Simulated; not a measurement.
# CH₆OSSi₂: one molecule under many settings, part 2 of 2

Gaussian basis; the settings change from run to run. Earlier steps stand in the parts before.

## 7. RPBE/6-31G

This run has charge +1, multiplicity 2, coordinates scaled by 1.12, density fitting with def2-universal-jkfit, a point charge of -1.00 e beside it.

in.yaml

```yaml
crystal:
  periodic: [false, false, false]
  atoms:
    - {symbol: C, position_ang: [0.080793, 2.221344, -1.138813]}
    - {symbol: S, position_ang: [-0.598487, 0.967575, -2.582160]}
    - {symbol: Si, position_ang: [-0.739286, -1.241320, -1.664208]}
    - {symbol: O, position_ang: [-0.156841, -0.969759, 0.073427]}
    - {symbol: Si, position_ang: [0.142081, -1.914565, 1.629087]}
    - {symbol: H, position_ang: [0.262216, 1.610267, -0.099883]}
    - {symbol: H, position_ang: [-0.747349, 3.099999, -0.965008]}
    - {symbol: H, position_ang: [1.128310, 2.720298, -1.515382]}
    - {symbol: H, position_ang: [1.747374, -1.776639, 2.034070]}
    - {symbol: H, position_ang: [-0.247982, -3.518623, 1.417861]}
    - {symbol: H, position_ang: [-0.797356, -1.262422, 2.834082]}
basis:
  gaussian: {orbitals: 6-31G, fitting: {mean_field: def2-universal-jkfit}, point_charges: [{charge: -1.00, position_ang: [6.031, 0.873, 0.018]}]}
total_charge: 1
magnetization: {spin_polarized: true, initial_magnetization: 1}
hamiltonian: {xc: {name: RPBE}}
output: {forces: true}
```

Command:

```bash
dft run in.yaml --threads 4 --pin off --events-out ev --progress --plain --max-ram 10444MiB
```

Output (excerpt; [...] marks lines left out):

```text
Functional definition: RPBE
  name "RPBE"
  cite "Hammer, Hansen & Nørskov, Phys. Rev. B 59, 7413 (1999) doi:10.1103/PhysRevB.59.7413"
  cite "Perdew, Burke & Ernzerhof, Phys. Rev. Lett. 77, 3865 (1996) doi:10.1103/PhysRevLett.77.3865"
[...]
644 factors; integrals over basis functions are off by at most 1.1e-1 eV
[...]
mean field -29759.52444639 eV, -1093.6423516746 hartree, gradient 3.0e-6 eV, S^2 0.758677; 10 other end points of the search recorded, 0 dependent functions left out
[...]
reference -29759.52448929 eV, -1093.6423532512 hartree; 32, 31 occupied and 37, 38 virtual orbitals, 644 factors
Total energy: -29759.52448929 eV, -1093.6423532512 hartree
Atom 0 at     0.080793     2.221344    -1.138813 Å, force     0.284635     1.143688     1.662089 eV/Å
Atom 1 at    -0.598487     0.967575    -2.582160 Å, force     0.712470     1.052911     1.047081 eV/Å
Atom 2 at    -0.739286    -1.241320    -1.664208 Å, force     0.831230     0.443625     2.356377 eV/Å
Atom 3 at    -0.156841    -0.969759     0.073427 Å, force    -0.787200    -0.836420    -1.787355 eV/Å
Atom 4 at     0.142081    -1.914565     1.629087 Å, force     0.805658    -0.686884     1.514195 eV/Å
Atom 5 at     0.262216     1.610267    -0.099883 Å, force    -0.345590     1.287947    -2.612462 eV/Å
Atom 6 at    -0.747349     3.099999    -0.965008 Å, force     1.814495    -2.141670    -0.630848 eV/Å
Atom 7 at     1.128310     2.720298    -1.515382 Å, force    -2.306643    -1.348920     0.553874 eV/Å
Atom 8 at     1.747374    -1.776639     2.034070 Å, force    -1.852459    -0.052567    -0.637265 eV/Å
Atom 9 at    -0.247982    -3.518623     1.417861 Å, force     0.272148     1.766018     0.047845 eV/Å
Atom 10 at    -0.797356    -1.262422     2.834082 Å, force     0.861008    -0.590115    -1.482102 eV/Å
Dipole moment:     0.249005     0.024732     0.080273 e Å
```

Wall time 4 s (4 threads of Intel Xeon Platinum 8488C, shared host).

Largest force 2.933 eV/Å, ⟨S²⟩ 0.759.

## 8. wPBEh/aug-cc-pVTZ

Set apart from the defaults: charge +1, multiplicity 2, restricted open-shell orbitals, coordinates scaled by 1.12.

Edit in.yaml of step 7 so:

```diff
@@ -15,6 +15,5 @@
 basis:
-  gaussian: {orbitals: 6-31G, fitting: {mean_field: def2-universal-jkfit}, point_charges: [{charge: -1.00, position_ang: [6.031, 0.873, 0.018]}]}
+  gaussian: {orbitals: aug-cc-pVTZ}
 total_charge: 1
-magnetization: {spin_polarized: true, initial_magnetization: 1}
-hamiltonian: {xc: {name: RPBE}}
-output: {forces: true}
+magnetization: {spin_polarized: false, initial_magnetization: 1}
+hamiltonian: {xc: {name: wPBEh}}
```

Launched as before.

Output (excerpt; [...] marks lines left out):

```text
Functional definition: wPBEh
  name "wPBEh"
  cite "Heyd, Scuseria & Ernzerhof, J. Chem. Phys. 118, 8207 (2003) doi:10.1063/1.1564060"
  cite "Krukau, Vydrov, Izmaylov & Scuseria, J. Chem. Phys. 125, 224106 (2006) doi:10.1063/1.2404663"
  cite "Heyd & Scuseria, J. Chem. Phys. 120, 7274 (2004) doi:10.1063/1.1668634"
  cite "Ernzerhof & Perdew, J. Chem. Phys. 109, 3313 (1998) doi:10.1063/1.476928"
  cite "Perdew, Burke & Ernzerhof, Phys. Rev. Lett. 77, 3865 (1996) doi:10.1103/PhysRevLett.77.3865"
  parent pbe
[...]
1868 factors; their error is unknown
166 factors; integrals over basis functions are off by at most 2.5e-6 eV
[...]
mean field -29752.79046580 eV, -1093.3948824526 hartree, gradient 2.6e-6 eV, S^2 0.750000; 7 other end points of the search recorded, 0 dependent functions left out
reference -29752.79053125 eV, -1093.3948848578 hartree; 32, 31 occupied and 348, 349 virtual orbitals, 1868 factors
Total energy: -29752.79053125 eV, -1093.3948848578 hartree
```

Run time: 2.1 min. Hardware: 4 threads of Intel Xeon Platinum 8488C, shared host; peak memory 3.3 GiB.

## 9. revPBE0/cc-pVTZ

Options: density fitting with def2-universal-jkfit, high accuracy.

in.yaml

```yaml
crystal:
  periodic: [false, false, false]
  atoms:
    - {symbol: C, position_ang: [0.072136, 1.983342, -1.016798]}
    - {symbol: S, position_ang: [-0.534364, 0.863907, -2.305500]}
    - {symbol: Si, position_ang: [-0.660077, -1.108321, -1.485900]}
    - {symbol: O, position_ang: [-0.140036, -0.865856, 0.065560]}
    - {symbol: Si, position_ang: [0.126858, -1.709433, 1.454542]}
    - {symbol: H, position_ang: [0.234121, 1.437739, -0.089181]}
    - {symbol: H, position_ang: [-0.667276, 2.767856, -0.861614]}
    - {symbol: H, position_ang: [1.007420, 2.428838, -1.353020]}
    - {symbol: H, position_ang: [1.560155, -1.586285, 1.816134]}
    - {symbol: H, position_ang: [-0.221413, -3.141628, 1.265947]}
    - {symbol: H, position_ang: [-0.711925, -1.127162, 2.530431]}
basis:
  gaussian: {orbitals: cc-pVTZ, fitting: {mean_field: def2-universal-jkfit}}
hamiltonian: {xc: {name: revPBE0}}
accuracy: high
output: {forces: true}
```

Launched as before.

Output (excerpt; [...] marks lines left out):

```text
Functional definition: revPBE0
  name "revPBE0"
  cite "Zhang & Yang, Phys. Rev. Lett. 80, 890 (1998) doi:10.1103/PhysRevLett.80.890"
  cite "Adamo & Barone, J. Chem. Phys. 110, 6158 (1999) doi:10.1063/1.478522"
  cite "Perdew, Burke & Ernzerhof, Phys. Rev. Lett. 77, 3865 (1996) doi:10.1103/PhysRevLett.77.3865"
[...]
644 factors; integrals over basis functions are off by at most 1.1e0 eV
[...]
mean field -29770.45353182 eV, -1094.0439881562 hartree, gradient 1.0e-8 eV, S^2 0.000000; 0 other end points of the search recorded, 0 dependent functions left out
[...]
reference -29770.45353580 eV, -1094.0439883027 hartree; 32, 32 occupied and 214, 214 virtual orbitals, 644 factors
Total energy: -29770.45353580 eV, -1094.0439883027 hartree
Atom 0 at     0.072136     1.983342    -1.016798 Å, force     0.075596     0.155046     0.154843 eV/Å
Atom 1 at    -0.534364     0.863907    -2.305500 Å, force    -0.063262     0.062632    -0.248159 eV/Å
Atom 2 at    -0.660077    -1.108321    -1.485900 Å, force    -0.127489    -0.241738    -0.265133 eV/Å
Atom 3 at    -0.140036    -0.865856     0.065560 Å, force     0.038105     0.190236     0.006779 eV/Å
Atom 4 at     0.126858    -1.709433     1.454542 Å, force     0.049661    -0.167938     0.262804 eV/Å
Atom 5 at     0.234121     1.437739    -0.089181 Å, force     0.001847     0.042292    -0.021464 eV/Å
Atom 6 at    -0.667276     2.767856    -0.861614 Å, force     0.007301     0.005003     0.002734 eV/Å
Atom 7 at     1.007420     2.428838    -1.353020 Å, force    -0.002600     0.006958     0.004155 eV/Å
Atom 8 at     1.560155    -1.586285     1.816134 Å, force     0.078007     0.001338     0.029437 eV/Å
Atom 9 at    -0.221413    -3.141628     1.265947 Å, force    -0.014245    -0.078870     0.007124 eV/Å
Atom 10 at    -0.711925    -1.127162     2.530431 Å, force    -0.042920     0.025041     0.066878 eV/Å
Dipole moment:     0.138744     0.133624     0.369982 e Å
```

It took 4 s on 4 threads of Intel Xeon Platinum 8488C, shared host; peak memory 0.47 GiB.

Largest force 0.381 eV/Å, dipole 2.00 D.

## 10. PBEsol/STO-3G

This run has charge -1, multiplicity 2, density fitting with cc-pVTZ-jkfit, D3(BJ) dispersion.

Edit in.yaml of step 9 so:

```diff
@@ -15,5 +15,6 @@
 basis:
-  gaussian: {orbitals: cc-pVTZ, fitting: {mean_field: def2-universal-jkfit}}
-hamiltonian: {xc: {name: revPBE0}}
-accuracy: high
+  gaussian: {orbitals: STO-3G, fitting: {mean_field: cc-pVTZ-jkfit}}
+total_charge: -1
+magnetization: {spin_polarized: true, initial_magnetization: 1}
+hamiltonian: {xc: {name: PBEsol}, dispersion: d3bj}
 output: {forces: true}
```

Same command.

Output (excerpt; [...] marks lines left out):

```text
Functional definition: PBEsol
  name "PBEsol"
  cite "Perdew et al., Phys. Rev. Lett. 100, 136406 (2008) doi:10.1103/PhysRevLett.100.136406"
  cite "Perdew, Burke & Ernzerhof, Phys. Rev. Lett. 77, 3865 (1996) doi:10.1103/PhysRevLett.77.3865"
  parent pbesol
[...]
701 factors; integrals over basis functions are off by at most 8.5e-4 eV
[...]
mean field -29347.67066632 eV, -1078.5070044218 hartree, gradient 1.4e-5 eV, S^2 0.750799; 1 other end points of the search recorded, 0 dependent functions left out
[...]
reference -29347.67069074 eV, -1078.5070053190 hartree; 33, 32 occupied and 10, 11 virtual orbitals, 701 factors
Total energy: -29347.80494226 eV, -1078.5119389713 hartree
Atom 0 at     0.072136     1.983342    -1.016798 Å, force    -0.484456    -0.687340    -1.148770 eV/Å
Atom 1 at    -0.534364     0.863907    -2.305500 Å, force     0.084611     1.703868    -0.782258 eV/Å
Atom 2 at    -0.660077    -1.108321    -1.485900 Å, force    -1.550406    -3.451445    -2.929395 eV/Å
Atom 3 at    -0.140036    -0.865856     0.065560 Å, force     1.530022     1.503591     4.100998 eV/Å
Atom 4 at     0.126858    -1.709433     1.454542 Å, force    -0.558457     0.422639    -2.060022 eV/Å
Atom 5 at     0.234121     1.437739    -0.089181 Å, force     0.148848    -0.430131     0.775280 eV/Å
Atom 6 at    -0.667276     2.767856    -0.861614 Å, force    -0.204707     0.768492     0.465049 eV/Å
Atom 7 at     1.007420     2.428838    -1.353020 Å, force     0.680906     0.589764     0.206027 eV/Å
Atom 8 at     1.560155    -1.586285     1.816134 Å, force    -0.195179    -0.208014     0.463115 eV/Å
Atom 9 at    -0.221413    -3.141628     1.265947 Å, force     0.216592     0.098948     0.621615 eV/Å
Atom 10 at    -0.711925    -1.127162     2.530431 Å, force     0.332226    -0.310373     0.288361 eV/Å
Dipole moment:     0.226027     0.148630     0.647482 e Å
```

Run time: 0.7 s. Hardware: 4 threads of Intel Xeon Platinum 8488C, shared host.

Largest force 4.785 eV/Å, ⟨S²⟩ 0.751.

## 11. The runs in one table

```csv
level,charge,multiplicity,geometry,functions,energy (eV),time
wB97X-V/6-31G*,0,1,relaxed,99,-29767.574,3.8 s
B97M-V/cc-pVDZ,0,3,scaled,112,-29755.989,27 s
BHLYP/pcseg-2,0,1,"relaxed, point charge",246,-29775.380,2.7 s
B2GP-PLYP/def2-mTZVPP,0,1,relaxed,154,-29758.546,2.3 s
SPW92/6-31G*,0,1,relaxed,99,-29646.804,0.45 s
RPBE/6-31G,1,2,"scaled, point charge",69,-29759.524,4 s
wPBEh/aug-cc-pVTZ,1,2,scaled,380,-29752.791,2.1 min
revPBE0/cc-pVTZ,0,1,relaxed,246,-29770.454,4 s
PBEsol/STO-3G,-1,2,relaxed,43,-29347.805,0.7 s
```

## 12. What came out

The summary covers parts 1 to 2.

| quantity | value |
| --- | --- |
| runs | 9 |
| quickest | SPW92/6-31G*, 0.45 s |
| slowest | wPBEh/aug-cc-pVTZ, 2.1 min |
| spread of total energies, same state and geometry | 123.7 eV |
| dipole, same state and geometry | 2.00 to 2.46 D |

What this shows: Run time spans a factor of 283, from SPW92/6-31G* to wPBEh/aug-cc-pVTZ. The jobs differ in tasks and options as well as level. Total energies at one charge and spin differ by 124 eV between levels, so only differences within one level mean anything. At the PBE0-D4/def2-TZVP geometry and in the same state, the sound runs without point charges leave forces up to 0.59 eV/Å (SPW92/6-31G*). At that geometry and state the dipole changes by 23 % between the lowest and highest value.
